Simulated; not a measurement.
# TiAl3: how settings move the results, part 3 of 4

The task, for TiAl3: relax the cell with several choices of cutoff.

DFT r2SCAN, scalar-relativistic, plane waves, PAW. Earlier steps stand in the parts before.

## (5) Relaxing with cutoff 520 eV

input.yaml

```yaml
crystal:
  lattice:
    - [2.839677, 0.0, 0.0]
    - [0.0, 4.681264, 0.0]
    - [0.0, 0.0, 4.900742]
  atoms:
    - { symbol: Ti, position: [0.0, 0.5, 0.165916] }
    - { symbol: Al, position: [0.5, 0.5, 0.667271] }
    - { symbol: Al, position: [0.5, 0.0, 0.330912] }
    - { symbol: Al, position: [0.0, 0.0, 0.8359] }
basis:
  ecutwfc: 520
kpoints:
  mp_grid: { grid: [14, 10, 10] }
hamiltonian:
  xc: r2scan
scf:
  occupations: { method: gaussian, width: 0.1 }
output:
  forces: true
  stress: true
  eigenvalues: true
relax:
  adjacent_minimum: "off"
  f_tol: 0.01
  max_steps: 60
  cell: { stress_tol: 0.05 }
```

Command:

```bash
> dft run input.yaml --threads 1 --pin off --max-ram 2560MiB --backend cpu --events-out ev --progress --plain --runs-dir out
```

Standard output:

```text
Warning: RAYON_NUM_THREADS=1 ignored (pool sized by the plan → 1); use --threads N
Engine: dft, x86_64-unknown-linux-gnu
Pseudopotentials: kind: paw
Pseudopotential: Ti, paw, valence charge 12, recommended cutoff 500 eV (meta_gga), Ti.paw
Pseudopotential: Al, paw, valence charge 3, recommended cutoff 500 eV (meta_gga), Al.paw
Functional definition: r2SCAN
  parameter k0 = 0.174
  parameter k1 = 0.065
  parameter a1 = 4.9479
  exchange = r2scan_x(k0 = k0, k1 = k1, a1 = a1)
  correlation = r2scan_c
Crystal: 4 atoms, lattice volume = 65.147 Å³
Basis set: ecut = 520 eV, 1765 PW (Γ), exchange–correlation on 96×144×160 points (64 copies of the dense FFT grid, shifted against one another)
Bands: 15, of which v1, the nominal top of the filled ones, is band 11 counted from 1 (10 counted from 0)
Symmetry: 4 space group operations
Space group: Pmm2 (ITA 25), of the structure as read, at distance tolerance 4.0e-5 Å
k-points: 288 of 1400 (time reversal used)
Non-local potential: Ti, projectors of the file, l = 0: 3, l = 1: 2, l = 2: 3, l = 3: 1
Non-local potential: Al, projectors of the file, l = 0: 2, l = 1: 2, l = 2: 1
PAW form: soft (Blöchl's): semilocal exchange-correlation on the pseudo side does not see the compensation charge
PAW frozen core: Ti, regenerated for the run's functional (the file was generated under x = pbe(κ = 0.804, μ = 0.2195149727645171), c = pbe(β = 0.06672455060314922))
PAW frozen core: Al, regenerated for the run's functional (the file was generated under x = pbe(κ = 0.804, μ = 0.2195149727645171), c = pbe(β = 0.06672455060314922))
PAW one-centre angular grid: Ti, 590 points (default); XC on 160 Gauss nodes
PAW one-centre angular grid: Al, 302 points (default); XC on 160 Gauss nodes
Initial density: superposition of atomic densities (neutral atoms: chi_scale 0, normalization atom), corrected by the library's trained network
Initial wavefunctions: pseudopotential atomic-orbital guess
Functional: x = r2scan, c = r2scan; τ floored in thin density (d = 2e-4 eV/Å³)
SCF iter   1: F=—  HF=-4126.609449 eV  |F-HF|=—  |Δ(HF+E_count)|=         —  Δρ=1.09e-2  dr2=1.12e-1  dr2_τ=2.38e-2  ethr=1.77e-3  ⟨swp⟩=5.6  Hψ=25478  notcnv=0
preconditioner: auto → Kerker (q_TF=auto, 2.259 Å⁻¹)  [metal: Δε(μ)=0.004 eV  Ē_g=5.719 eV  σ=0.100 eV  W_gap=0.02  n_scr=10 (ndim 8)  ℏωp=16.6 eV  f_vac=0.000  D(μ)=2.56/eV (n_scr^D=20)]
SCF iter   2: F=—  HF=-4126.647537 eV  |F-HF|=—  |Δ(HF+E_count)|=   3.81e-2  Δρ=5.09e-3  dr2=2.82e-2  dr2_τ=2.91e-3  ethr=5.35e-4  ⟨swp⟩=2.8  Hψ=10752  notcnv=0  defer=31
SCF iter   3: F=—  HF=-4126.645328 eV  |F-HF|=—  |Δ(HF+E_count)|=   2.21e-3  Δρ=2.48e-3  dr2=5.22e-3  dr2_τ=8.82e-5  ethr=1.34e-4  ⟨swp⟩=2.0  Hψ=6026  notcnv=0  defer=31
SCF iter   4: F=—  HF=-4126.644691 eV  |F-HF|=—  |Δ(HF+E_count)|=   6.37e-4  Δρ=2.92e-4  dr2=6.76e-5  dr2_τ=5.51e-6  ethr=2.49e-5  ⟨swp⟩=2.5  Hψ=6079  notcnv=0  defer=31
SCF iter   5: F=—  HF=-4126.644683 eV  |F-HF|=—  |Δ(HF+E_count)|=   7.25e-6  Δρ=8.81e-5  dr2=5.50e-6  dr2_τ=3.43e-7  ethr=3.22e-7  ⟨swp⟩=2.3  Hψ=7123  notcnv=0  defer=31
SCF iter   6: F=—  HF=-4126.644683 eV  |F-HF|=—  |Δ(HF+E_count)|=   8.10e-7  Δρ=1.98e-5  dr2=3.46e-7  dr2_τ=1.70e-8  ethr=2.62e-8  ⟨swp⟩=2.4  Hψ=5942  notcnv=0  defer=31
SCF iter   7: F=-4126.644683 eV  HF=-4126.644683 eV  |F-HF|=1.47e-8  |Δ(HF+E_count)|=   3.76e-8  Δρ=4.24e-6  dr2=1.89e-8  dr2_τ=7.03e-10  ethr=4.76e-10  ⟨swp⟩=5.4  Hψ=18703  notcnv=0
SCF 1 converged in 7 iterations: F = -4126.644683 eV  dr2 = 1.89e-8
relax step   1: F+E_penalty+E_count = -4126.64468258 eV  Δ(F+E_penalty+E_count) = +0.000e0 eV  max|allowed force component| = 4.033e-2 eV/Å  Δτ_max = 0.0000 Å  P = -2.168 GPa  Ω = 65.147 Å³  (7 SCF iters, dr2 threshold 1.00e-7 eV, accepted)
Crystal: 4 atoms, lattice volume = 63.000 Å³
Basis set: ecut = 520 eV, 1689 PW (Γ), exchange–correlation on 96×144×160 points (64 copies of the dense FFT grid, shifted against one another)
Initial density: handed on by an earlier stage of this run
Initial wavefunctions: those handed on with the density
iter 1 solved again at ethr=4.39e-5 eV; its pass at ethr=3.10e-3 eV (dr2=9.22e-3 eV) is discarded
SCF iter   1: F=—  HF=-4126.633906 eV  |F-HF|=—  |Δ(HF+E_count)|=         —  Δρ=2.46e-3  dr2=9.28e-3  dr2_τ=2.02e-2  ethr=4.39e-5  ⟨swp⟩=1.0  Hψ=28907  notcnv=0
preconditioner: auto → Kerker (q_TF=auto, 2.272 Å⁻¹)  [metal: Δε(μ)=0.011 eV  Ē_g=5.775 eV  σ=0.100 eV  W_gap=0.06  n_scr=10 (ndim 8)  ℏωp=16.9 eV  f_vac=0.000  D(μ)=2.31/eV (n_scr^D=12)]
SCF iter   2: F=—  HF=-4126.657155 eV  |F-HF|=—  |Δ(HF+E_count)|=   2.32e-2  Δρ=1.42e-3  dr2=1.36e-3  dr2_τ=1.48e-4  ethr=4.39e-5  ⟨swp⟩=2.0  Hψ=7178  notcnv=0
SCF iter   3: F=—  HF=-4126.656975 eV  |F-HF|=—  |Δ(HF+E_count)|=   1.80e-4  Δρ=7.99e-4  dr2=7.64e-4  dr2_τ=2.56e-5  ethr=6.46e-6  ⟨swp⟩=2.3  Hψ=5888  notcnv=0
SCF iter   4: F=—  HF=-4126.656869 eV  |F-HF|=—  |Δ(HF+E_count)|=   1.06e-4  Δρ=1.83e-4  dr2=3.39e-5  dr2_τ=2.89e-6  ethr=3.64e-6  ⟨swp⟩=1.6  Hψ=4877  notcnv=0
SCF iter   5: F=—  HF=-4126.656864 eV  |F-HF|=—  |Δ(HF+E_count)|=   4.60e-6  Δρ=4.21e-5  dr2=8.98e-7  dr2_τ=5.81e-8  ethr=1.61e-7  ⟨swp⟩=2.4  Hψ=6105  notcnv=0
SCF iter   6: F=-4126.656864 eV  HF=-4126.656864 eV  |F-HF|=1.19e-7  |Δ(HF+E_count)|=   1.62e-7  Δρ=1.03e-5  dr2=1.49e-7  dr2_τ=3.82e-9  ethr=1.90e-9  ⟨swp⟩=5.1  Hψ=18934  notcnv=0
SCF 2 converged in 6 iterations: F = -4126.656864 eV  dr2 = 1.49e-7
relax step   2: F+E_penalty+E_count = -4126.65686399 eV  Δ(F+E_penalty+E_count) = -1.218e-2 eV  max|allowed force component| = 4.593e-2 eV/Å  Δτ_max = 0.0157 Å  P = +1.417 GPa  Ω = 63.000 Å³  energy of the carried Pulay correction = +3.598e-4 eV  (6 SCF iters, dr2 threshold 4.00e-7 eV, accepted)
Crystal: 4 atoms, lattice volume = 63.807 Å³
Basis set: ecut = 520 eV, 1733 PW (Γ), exchange–correlation on 96×144×160 points (64 copies of the dense FFT grid, shifted against one another)
iter 1 solved again at ethr=5.45e-6 eV; its pass at ethr=3.10e-3 eV (dr2=1.14e-3 eV) is discarded
SCF iter   1: F=—  HF=-4126.658422 eV  |F-HF|=—  |Δ(HF+E_count)|=         —  Δρ=7.32e-4  dr2=1.06e-3  dr2_τ=1.71e-3  ethr=5.45e-6  ⟨swp⟩=2.4  Hψ=27446  notcnv=0
preconditioner: auto → Kerker (q_TF=auto, 2.267 Å⁻¹)  [metal: Δε(μ)=0.005 eV  Ē_g=5.735 eV  σ=0.100 eV  W_gap=0.03  n_scr=10 (ndim 8)  ℏωp=16.8 eV  f_vac=0.000  D(μ)=2.37/eV (n_scr^D=12)]
SCF iter   2: F=—  HF=-4126.660685 eV  |F-HF|=—  |Δ(HF+E_count)|=   2.26e-3  Δρ=4.90e-4  dr2=1.75e-4  dr2_τ=1.99e-5  ethr=5.05e-6  ⟨swp⟩=2.0  Hψ=6806  notcnv=0
SCF iter   3: F=—  HF=-4126.660658 eV  |F-HF|=—  |Δ(HF+E_count)|=   2.70e-5  Δρ=2.32e-4  dr2=6.44e-5  dr2_τ=2.43e-6  ethr=8.31e-7  ⟨swp⟩=2.1  Hψ=5539  notcnv=0
SCF iter   4: F=—  HF=-4126.660646 eV  |F-HF|=—  |Δ(HF+E_count)|=   1.22e-5  Δρ=7.96e-5  dr2=8.23e-6  dr2_τ=2.94e-7  ethr=3.07e-7  ⟨swp⟩=1.0  Hψ=4323  notcnv=0
SCF iter   5: F=-4126.660644 eV  HF=-4126.660644 eV  |F-HF|=2.48e-7  |Δ(HF+E_count)|=   1.68e-6  Δρ=1.76e-5  dr2=3.50e-7  dr2_τ=5.98e-9  ethr=1.90e-9  ⟨swp⟩=2.8  Hψ=14835  notcnv=0
the search or the solves at the SCF's close seem to have found levels that the self-consistency loop had missed (the run counts 1). By its estimate they hold under 1e-12 electrons; where the run keeps them, the occupations were computed again with them
SCF 3 converged in 5 iterations: F = -4126.660644 eV  dr2 = 3.50e-7
relax step   3: F+E_penalty+E_count = -4126.66064362 eV  Δ(F+E_penalty+E_count) = -3.780e-3 eV  max|allowed force component| = 1.113e-2 eV/Å  Δτ_max = 0.0030 Å  P = -0.000 GPa  Ω = 63.807 Å³  energy of the carried Pulay correction = +2.231e-4 eV  (5 SCF iters, dr2 threshold 4.00e-7 eV, accepted)
Crystal: 4 atoms, lattice volume = 63.815 Å³
iter 1 solved again at ethr=2.27e-7 eV; its pass at ethr=3.10e-3 eV (dr2=4.77e-5 eV) is discarded
SCF iter   1: F=—  HF=-4126.660692 eV  |F-HF|=—  |Δ(HF+E_count)|=         —  Δρ=2.34e-4  dr2=4.82e-5  dr2_τ=4.58e-5  ethr=2.27e-7  ⟨swp⟩=2.0  Hψ=26542  notcnv=0
preconditioner: auto → Kerker (q_TF=auto, 2.267 Å⁻¹)  [metal: Δε(μ)=0.003 eV  Ē_g=5.733 eV  σ=0.100 eV  W_gap=0.02  n_scr=10 (ndim 8)  ℏωp=16.8 eV  f_vac=0.000  D(μ)=2.32/eV (n_scr^D=12)]
SCF iter   2: F=—  HF=-4126.660736 eV  |F-HF|=—  |Δ(HF+E_count)|=   4.44e-5  Δρ=1.40e-4  dr2=1.43e-5  dr2_τ=4.91e-7  ethr=2.27e-7  ⟨swp⟩=2.8  Hψ=7081  notcnv=0
SCF iter   3: F=—  HF=-4126.660735 eV  |F-HF|=—  |Δ(HF+E_count)|=   7.33e-7  Δρ=8.33e-5  dr2=6.90e-6  dr2_τ=2.27e-7  ethr=6.81e-8  ⟨swp⟩=2.3  Hψ=5499  notcnv=0
SCF iter   4: F=—  HF=-4126.660735 eV  |F-HF|=—  |Δ(HF+E_count)|=   5.55e-7  Δρ=2.45e-5  dr2=4.12e-7  dr2_τ=5.05e-8  ethr=3.29e-8  ⟨swp⟩=2.4  Hψ=5757  notcnv=0
SCF iter   5: F=-4126.660735 eV  HF=-4126.660735 eV  |F-HF|=5.03e-9  |Δ(HF+E_count)|=   6.02e-8  Δρ=7.75e-6  dr2=2.85e-8  dr2_τ=9.78e-10  ethr=2.63e-10  ⟨swp⟩=2.7  Hψ=15385  notcnv=0
SCF 4 converged in 5 iterations: F = -4126.660735 eV  dr2 = 2.85e-8
relax step   4: F+E_penalty+E_count = -4126.66073465 eV  Δ(F+E_penalty+E_count) = -9.103e-5 eV  max|allowed force component| = 3.311e-3 eV/Å  Δτ_max = 0.0025 Å  P = -0.003 GPa  Ω = 63.815 Å³  energy of the carried Pulay correction = +2.219e-4 eV  (5 SCF iters, dr2 threshold 5.53e-8 eV, accepted)
Initial wavefunctions: pseudopotential atomic-orbital guess (no wavefunctions were taken with the density)
iter 1 solved again at ethr=8.20e-8 eV; its pass at ethr=3.10e-3 eV (dr2=1.72e-5 eV) is discarded
SCF iter   1: F=—  HF=-4126.660535 eV  |F-HF|=—  |Δ(HF+E_count)|=         —  Δρ=2.85e-5  dr2=7.23e-8  dr2_τ=7.01e-7  ethr=8.20e-8  ⟨swp⟩=2.6  Hψ=35832  notcnv=0
preconditioner: auto → Kerker (q_TF=auto, 2.267 Å⁻¹)  [metal: Δε(μ)=0.004 eV  Ē_g=5.734 eV  σ=0.100 eV  W_gap=0.02  n_scr=10 (ndim 8)  ℏωp=16.8 eV  f_vac=0.000  D(μ)=2.33/eV (n_scr^D=12)]
SCF iter   2: F=—  HF=-4126.660537 eV  |F-HF|=—  |Δ(HF+E_count)|=   1.75e-6  Δρ=1.54e-5  dr2=3.10e-8  dr2_τ=2.45e-8  ethr=3.44e-10  ⟨swp⟩=2.0  Hψ=6794  notcnv=0
SCF iter   3: F=—  HF=-4126.660537 eV  |F-HF|=—  |Δ(HF+E_count)|=   4.19e-8  Δρ=2.09e-6  dr2=3.68e-9  dr2_τ=4.26e-10  ethr=1.48e-10  ⟨swp⟩=2.0  Hψ=6703  notcnv=0
SCF iter   4: F=—  HF=-4126.660537 eV  |F-HF|=—  |Δ(HF+E_count)|=  1.43e-10  Δρ=1.04e-6  dr2=1.01e-9  dr2_τ=1.08e-10  ethr=1.75e-11  ⟨swp⟩=2.2  Hψ=6859  notcnv=0
SCF iter   5: F=-4126.660537 eV  HF=-4126.660537 eV  |F-HF|=5.46e-12  |Δ(HF+E_count)|=  7.55e-11  Δρ=2.66e-7  dr2=3.15e-11  dr2_τ=2.67e-12  ethr=1.00e-12  ⟨swp⟩=3.0  Hψ=15028  notcnv=0
SCF 5 converged in 5 iterations: F = -4126.660537 eV  dr2 = 3.15e-11
relax step   5: F+E_penalty+E_count = -4126.66053664 eV  Δ(F+E_penalty+E_count) = +1.980e-4 eV  max|allowed force component| = 3.297e-3 eV/Å  Δτ_max = 0.0000 Å  P = -0.005 GPa  Ω = 63.815 Å³  stress off target by 1.16e-2 GPa  SCF on the basis re-selected at this cell (its energy is not comparable with the rows above)  (5 SCF iters)
basis re-selected at this cell: Δ(F+E_penalty+E_count) = +1.980e-4 eV, ΔP = -0.002 GPa vs the last step (what re-selecting the basis moved, of the pressure what is left beyond the Pulay correction that the steps carried, after the strain that the cell walked since its last selection, with what the two solves' SCF thresholds leave and, on support functions, any second-order correction that the steps lacked; it is no measure of the basis error at this ecutwfc). This SCF's stress stands 1.16e-2 GPa from its target on what of the cell is left free (relax.cell.stress_tol is 5.00e-2 GPa) and its largest allowed force component is 3.30e-3 eV/Å (relax.f_tol is 1.00e-2 eV/Å): within both
SCF converged after 5 iterations
Free energy (F): -4126.660537 eV
Harris-Foulkes:  -4126.660537 eV  (|F-HF|=5.46e-12)
Internal energy: -4126.648909 eV  (E = F + TS)
E sigma→0 (E₀):  -4126.654723 eV
Entropy (-TS):   -0.011628 eV (-2.907 meV/atom)
Fermi energy:    9.589050 eV
--- Per-component energies (eV) ---
  E_band       = -168.092010
  E_kinetic    = 344.281514
  E_local      = -1284.496578  (includes V_loc(G=0)·N_el)
  E_nonlocal   = 37.317473
  E_hartree    = 570.564965
  E_xc         = -204.203957
  E_vxc        = -227.732260  (∫ρ·V_xc dr)
  E_paw        = -2476.863220  (= ΣΔE_a)
  E_vpaw       = -191.388102  (= ΣTr[D̂ρ^β])
  E_aug_tail   = 0.000054  (compensation charges beyond the density's cutoff)
  E_vtau       = 12.795862  (kinetic-family band-sum trace: ∫τ·v_τ [+ j·A + Jᵃ·Aᵃ] dr)
  E_ewald      = -1112.815379
  E_core_change = -0.433781  (= ΣΔE_core)
  E_smearing   = -0.011628  (= −TS)
  E_closure    = -0.000000  (closes the sum)
  Σ components = -4126.660537   (vs F -4126.660537, Δ=0.00e0)
--- Forces (eV/Å), atoms counted from 1 ---
  atom   1  Ti     0.00000000     0.00000000    -0.00329888
  atom   2  Al    -0.00000000    -0.00000000     0.00271453
  atom   3  Al    -0.00000000     0.00000000    -0.00006956
  atom   4  Al    -0.00000000     0.00000000     0.00064750
  max |Σ_I F_I| component: 6.41e-6 eV/Å
--- Stress (GPa, compression-positive) ---
       -0.002555       0.000000       0.000000
        0.000000      -0.011632       0.000000
        0.000000       0.000000      -0.001830
  P = ⅓ Tr σ = -0.0053 GPa (-0.053 kbar)
--- Band table (eV; the first three rows and the last of 288) ---
  k-point 0: bands = ["-49.2426", "-24.5240", "-24.5201", "-24.0814", "-1.2918", "4.1227", "5.3694", "5.6517", "6.7284", "8.6985", "9.1115", "12.3446", "12.3864", "12.4054", "12.4092"]
  k-point 1: bands = ["-49.2426", "-24.5240", "-24.5204", "-24.0814", "-1.2274", "3.6707", "5.5486", "5.6641", "7.1041", "8.6545", "9.0678", "12.0375", "12.3351", "12.3387", "12.4066"]
  k-point 2: bands = ["-49.2426", "-24.5239", "-24.5210", "-24.0814", "-1.0372", "2.8506", "5.6978", "5.8396", "7.8697", "8.5399", "8.9197", "11.6601", "12.2335", "12.3105", "12.4096"]
  k-point 287: bands = ["-49.1721", "-24.6324", "-24.4597", "-24.4532", "5.4914", "5.7916", "6.0127", "6.1209", "6.5398", "6.7737", "8.7311", "9.4049", "10.7720", "11.9213", "12.2304"]
--- Relaxed structure (4 steps of the walk, 4 accepted, 1 SCFs on fresh bases) ---
  F+E_penalty+E_count = -4126.66053664 eV   max|allowed force component| = 3.297e-3 eV/Å   (the final SCF, on the basis selected at the relaxed cell)
  cell:  # Å, volume = 63.8148 Å³
    - [2.784740870812913, 0.0, 0.0]
    - [0.0, 4.674651923558119, 0.0]
    - [0.0, 0.0, 4.902155106572844]
  atoms:
    - { symbol: Ti, position: [0.0, 0.5000000000000001, 0.16381386354454036] }
    - { symbol: Al, position: [0.5, 0.5000000000000001, 0.6639601391440477] }
    - { symbol: Al, position: [0.5, 0.0, 0.3336132554026289] }
    - { symbol: Al, position: [0.0, 0.0, 0.8386117419087828] }
```

Wall time 9.7 min (1 thread of Intel Xeon at 2.50GHz (Skylake/Cascade Lake), shared host); peak memory 0.85 GiB.

Relaxation path:

```
step  energy from step 1 (eV/cell)  largest force component (eV/Å)  pressure (GPa)  volume (Å³)
   1                        0.0000                          0.0403           -2.17        65.15
   2                       -0.0122                          0.0459            1.42        63.00
   3                       -0.0160                          0.0111            0.00        63.81
   4                       -0.0161                          0.0033            0.00        63.81
   5                       -0.0159                          0.0033           -0.01        63.81
```

Step 1 is the start. Step 5 repeats the geometry before it on a plane-wave basis chosen anew for that cell, so its energy need not be comparable with the rows above.

|  | before | after | change |
| --- | --- | --- | --- |
| a (Å) | 2.840 | 2.785 | -1.9 % |
| b (Å) | 4.681 | 4.675 | -0.1 % |
| c (Å) | 4.901 | 4.902 | 0.0 % |
| volume (Å³/atom) | 16.29 | 15.95 | -2.0 % |
| shortest distance (Å) | 2.811 | 2.785 | -0.9 % |
| space group (0.01 Å) | Pmm2 | Pmm2 | same |

Forces and stress were held to the start's 4 operations: a distortion of lower symmetry was not tested.

This run gives -1031.6637 eV/atom at zero smearing, volume 15.95 Å³/atom and no gap on the mesh.

(Part 3 of 4 ends here.)
